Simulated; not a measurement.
**AlAsH₄ (quintet): one geometry, many settings**

What do other methods and options give for AlAsH₄ (quintet) at this geometry, and how long do they take?

Program: an electronic-structure code, Gaussian basis. Level of theory: the settings change from run to run. These are calculated values, not measurements.

25 further runs of the same task are left out: 1 for a known fault of the program, 13 that didn't finish, 11 set aside as unsound or not needed.

## (1) The geometry

The geometry is a PBE0/def2-TZVP stationary point (not a proven minimum) of the parent state, kept for this charge and spin. No spin-orbit coupling is included. The filled d shell of As may be among the frozen orbitals whatever the setting's name suggests; the logs give the count.

6 atoms, charge 0, spin multiplicity 5.

Atoms are counted from 1 here; the program's logs count them from 0.

Bond lengths: Al1–As2 2.581 Å, Al1–H3 1.654 Å, Al1–H4 1.596 Å, As2–H5 1.515 Å, As2–H6 1.519 Å. Angles: As2–Al1–H3 68.2°, As2–Al1–H4 107.6°, H3–Al1–H4 115.2°, Al1–As2–H5 104.4°, Al1–As2–H6 109.8°, H5–As2–H6 94.7°.

## (2) CCSD on ROHF/cc-pVDZ

Contents of in.yaml:

```yaml
crystal:
  periodic: [false, false, false]
  atoms:
    - {symbol: Al, position_ang: [0.058135, 0.092227, 1.881599]}
    - {symbol: As, position_ang: [0.016062, -0.047512, -0.695616]}
    - {symbol: H, position_ang: [-1.091638, 1.087023, 1.230058]}
    - {symbol: H, position_ang: [-0.486338, -1.297543, 2.448035]}
    - {symbol: H, position_ang: [0.248803, 1.377499, -1.155199]}
    - {symbol: H, position_ang: [-1.420944, -0.104175, -1.185263]}
basis:
  gaussian: {orbitals: cc-pVDZ}
magnetization: {spin_polarized: false, initial_magnetization: 4}
correlation: {method: ccsd, electrons: outside_noble_gas, diis_vectors: 2}
scf: {lower_state_search: light}
```

Launch:

```bash
$ dft run in.yaml --threads 1 --pin off --events-out ev --progress --plain --max-ram 2393MiB
```

Standard output, shortened:

```text
Functional definition: HF
  name "HF"
  cite "Fock, Z. Phys. 61, 126 (1930) doi:10.1007/BF01340294"
  parent pbe
[...]
681 factors; integrals over basis functions are off by at most 1.1e-3 eV
[...]
mean field -67432.66558737 eV, -2478.1047528334 hartree, gradient 9.4e-7 eV, S^2 6.000000; 13 other end points of the search recorded, 0 dependent functions left out
[...]
determinant -67432.66558737 eV, -2478.1047528334 hartree, with singles and doubles -67438.15293248 eV, -2478.3064090467 hartree
determinant -67432.59688089 eV, -2478.1022279168 hartree, with singles and doubles -67438.06858894 eV, -2478.3033094787 hartree
determinant -67432.45275419 eV, -2478.0969313582 hartree, with singles and doubles -67437.97438462 eV, -2478.2998475340 hartree
determinant -67432.38465981 eV, -2478.0944289362 hartree, with singles and doubles -67438.21593879 eV, -2478.3087244860 hartree
determinant -67431.54959941 eV, -2478.0637410323 hartree, with singles and doubles -67437.67239760 eV, -2478.2887497155 hartree
determinant -67431.36024509 eV, -2478.0567823894 hartree, with singles and doubles -67436.99563532 eV, -2478.2638791606 hartree
determinant -67432.66558737 eV, -2478.1047528334 hartree, with singles and doubles -67438.17916991 eV, -2478.3073732544 hartree
determinant -67432.59688089 eV, -2478.1022279168 hartree, with singles and doubles -67438.15919989 eV, -2478.3066393698 hartree
determinant -67432.45275419 eV, -2478.0969313582 hartree, with singles and doubles -67437.98030517 eV, -2478.3000651103 hartree
determinant -67432.38465981 eV, -2478.0944289362 hartree, with singles and doubles -67438.21858324 eV, -2478.3088216677 hartree
determinant -67431.54959941 eV, -2478.0637410323 hartree, with singles and doubles -67437.71894608 eV, -2478.2904603409 hartree
19 core orbitals not correlated: weight in the atoms' cores, before any rotation towards them, 1.000 or more for the frozen orbitals, at most 0.000 for the correlated occupied ones
reference -67432.38465982 eV, -2478.0944289365 hartree; 8, 4 occupied and 38, 42 virtual orbitals, 681 factors
second order -4.51023222 eV of doubles, -0.23199621 eV of singles
cycle   1  -5.83392751 eV  change   -4.1e-6 eV  update   2.8e-5
cycle   2  -5.83392923 eV  change   -1.7e-6 eV  update   9.4e-6
Total energy: -67438.21858906 eV, -2478.3088218815 hartree
```

Run time: 24 s. Hardware: 1 thread of Arm Neoverse V2, shared host.

From the report: correlation -5.8339 eV; T1 0.037; largest double amplitude 0.05.

## (3) HF/cc-pVDZ

in.yaml: that of step 2 with these lines changed.

```diff
@@ -12,3 +12,3 @@
 magnetization: {spin_polarized: false, initial_magnetization: 4}
-correlation: {method: ccsd, electrons: outside_noble_gas, diis_vectors: 2}
-scf: {lower_state_search: light}
+hamiltonian: {xc: hf}
+output: {forces: true, orbitals: {seedname: orbitals}}
```

The command is unchanged.

Standard output, shortened:

```text
Functional definition: HF
  name "HF"
  cite "Fock, Z. Phys. 61, 126 (1930) doi:10.1007/BF01340294"
  parent pbe
[...]
681 factors; integrals over basis functions are off by at most 1.1e-3 eV
[...]
mean field -67432.66558737 eV, -2478.1047528334 hartree, gradient 4.4e-6 eV, S^2 6.000000; 4 other end points of the search recorded, 0 dependent functions left out
[...]
reference -67432.66558737 eV, -2478.1047528334 hartree; 27, 23 occupied and 38, 42 virtual orbitals, 681 factors
Total energy: -67432.66558737 eV, -2478.1047528334 hartree
Atom 0 at     0.058135     0.092227     1.881599 Å, force     1.908494     3.647963     1.500372 eV/Å
Atom 1 at     0.016062    -0.047512    -0.695616 Å, force    -0.356396    -0.395770    -2.370196 eV/Å
Atom 2 at    -1.091638     1.087023     1.230058 Å, force    -0.216816    -0.352755     0.267670 eV/Å
Atom 3 at    -0.486338    -1.297543     2.448035 Å, force    -1.480466    -2.771114     0.586460 eV/Å
Atom 4 at     0.248803     1.377499    -1.155199 Å, force     0.069556    -0.092631     0.196784 eV/Å
Atom 5 at    -1.420944    -0.104175    -1.185263 Å, force     0.075628    -0.035693    -0.181090 eV/Å
Dipole moment:    -0.174446    -0.427611    -0.435940 e Å
```

Run time: 5.5 s. Hardware: 1 thread of Arm Neoverse V2, shared host.

## (4) BCCD on UHF/def2-mTZVP

in.yaml: that of step 3 with these lines changed.

```diff
@@ -10,5 +10,6 @@
 basis:
-  gaussian: {orbitals: cc-pVDZ}
-magnetization: {spin_polarized: false, initial_magnetization: 4}
-hamiltonian: {xc: hf}
-output: {forces: true, orbitals: {seedname: orbitals}}
+  gaussian: {orbitals: def2-mTZVP}
+magnetization: {spin_polarized: true, initial_magnetization: 4}
+correlation: {method: bccd, electrons: outside_noble_gas}
+accuracy: high
+scf: {omitted_lower_state_checks: [cluster_reference]}
```

The command is unchanged.

Standard output, shortened:

```text
Functional definition: HF
  name "HF"
  cite "Fock, Z. Phys. 61, 126 (1930) doi:10.1007/BF01340294"
  parent pbe
[...]
1315 factors; integrals over basis functions are off by at most 4.6e-9 eV
[...]
mean field -67433.44936997 eV, -2478.1335563126 hartree, gradient 9.9e-8 eV, S^2 6.052513; 13 other end points of the search recorded, 0 dependent functions left out
19 core orbitals not correlated: weight in the atoms' cores, before any rotation towards them, 1.000 or more for the frozen orbitals, at most 0.000 for the correlated occupied ones
reference -67433.44936997 eV, -2478.1335563126 hartree; 8, 4 occupied and 43, 47 virtual orbitals, 1315 factors
second order -3.55590528 eV of doubles, -0.00000000 eV of singles
cycle   1  -4.20654822 eV  change   -6.5e-1 eV  update   8.4e-2
[...]
cycle  39  -4.62440739 eV  change   4.6e-10 eV  update  5.9e-10
Total energy: -67438.07377736 eV, -2478.3035001498 hartree
Checks for a lower state left out: cluster_reference
```

Wall time 16 s (1 thread of Arm Neoverse V2, shared host); peak memory 0.41 GiB.

From the report: ⟨S²⟩ of the determinant 6.053 (pure quintet: 6.00); correlation -4.6244 eV; largest double amplitude 0.06.

## (5) CCSD(T) on UHF/STO-3G

in.yaml: that of step 4 with these lines changed.

```diff
@@ -10,6 +10,4 @@
 basis:
-  gaussian: {orbitals: def2-mTZVP}
+  gaussian: {orbitals: STO-3G}
 magnetization: {spin_polarized: true, initial_magnetization: 4}
-correlation: {method: bccd, electrons: outside_noble_gas}
-accuracy: high
-scf: {omitted_lower_state_checks: [cluster_reference]}
+correlation: {method: ccsd_t, electrons: all}
```

The command is unchanged.

Standard output, shortened:

```text
Functional definition: HF
  name "HF"
  cite "Fock, Z. Phys. 61, 126 (1930) doi:10.1007/BF01340294"
  parent pbe
[...]
326 factors; integrals over basis functions are off by at most 3.8e-5 eV
[...]
mean field -66671.84111709 eV, -2450.1449692560 hartree, gradient 1.4e-6 eV, S^2 6.024287; 11 other end points of the search recorded, 0 dependent functions left out
determinant -66671.84111709 eV, -2450.1449692560 hartree, with singles and doubles -66674.14597584 eV, -2450.2296712529 hartree
determinant -66671.79372656 eV, -2450.1432276862 hartree, with singles and doubles -66674.18629006 eV, -2450.2311527729 hartree
determinant -66671.79371809 eV, -2450.1432273749 hartree, with singles and doubles -66674.19323121 eV, -2450.2314078555 hartree
determinant -66671.69562811 eV, -2450.1396226346 hartree, with singles and doubles -66673.95750829 eV, -2450.2227451982 hartree
[...]
determinant -66669.12819793 eV, -2450.0452713159 hartree, with singles and doubles -66672.67878207 eV, -2450.1757528761 hartree
determinant -66671.84111709 eV, -2450.1449692560 hartree, with singles and doubles -66674.19938224 eV, -2450.2316339019 hartree
determinant -66671.79372656 eV, -2450.1432276862 hartree, with singles and doubles -66674.21550683 eV, -2450.2322264697 hartree
determinant -66671.79371809 eV, -2450.1432273749 hartree, with singles and doubles -66674.21715954 eV, -2450.2322872055 hartree
determinant -66671.69562811 eV, -2450.1396226346 hartree, with singles and doubles -66673.95972998 eV, -2450.2228268437 hartree
reference -66671.79371809 eV, -2450.1432273749 hartree; 27, 23 occupied and 4, 8 virtual orbitals, 326 factors
second order -1.41096375 eV of doubles, -0.00000000 eV of singles
cycle   1  -2.42344242 eV  change   -9.7e-7 eV  update   5.4e-6
perturbative correction -0.04895007 eV, -0.0017988818 hartree
Total energy: -66674.26611058 eV, -2450.2340861231 hartree
```

It took 13 s on 1 thread of Arm Neoverse V2, shared host.

From the report: ⟨S²⟩ of the determinant 6.027 (pure quintet: 6.00); correlation -2.4724 eV; T1 0.019; largest double amplitude 0.21.

## (6) All runs side by side

Where basis and cores are those of an earlier UCCSDT(Q)/cc-pVDZ run (-67438.4496 eV), and the state is the same kind, the miss against it is given.

```
                 level         correlated  functions  energy (eV)  from UCCSDT(Q) (meV)   time
  CCSD on ROHF/cc-pVDZ  outside noble gas         65  -67438.2186                 231.0   24 s
            HF/cc-pVDZ                            65  -67432.6656                5784.0  5.5 s
BCCD on UHF/def2-mTZVP  outside noble gas         70  -67438.0738                         16 s
 CCSD(T) on UHF/STO-3G                all         31  -66674.2661                         13 s
```

## (7) What came out

| quantity | value |
| --- | --- |
| runs | 4 |
| quickest | HF/cc-pVDZ, 5.5 s |
| slowest | CCSD on ROHF/cc-pVDZ, 24 s |

**Reading.** Total energies in different bases, with other cores or another treatment of relativity can't be set against each other. CCSD on ROHF/cc-pVDZ took 4 times as long as HF/cc-pVDZ; the jobs differ in more than the method. Hartree-Fock, CASSCF and CASCI lack dynamic correlation by design.
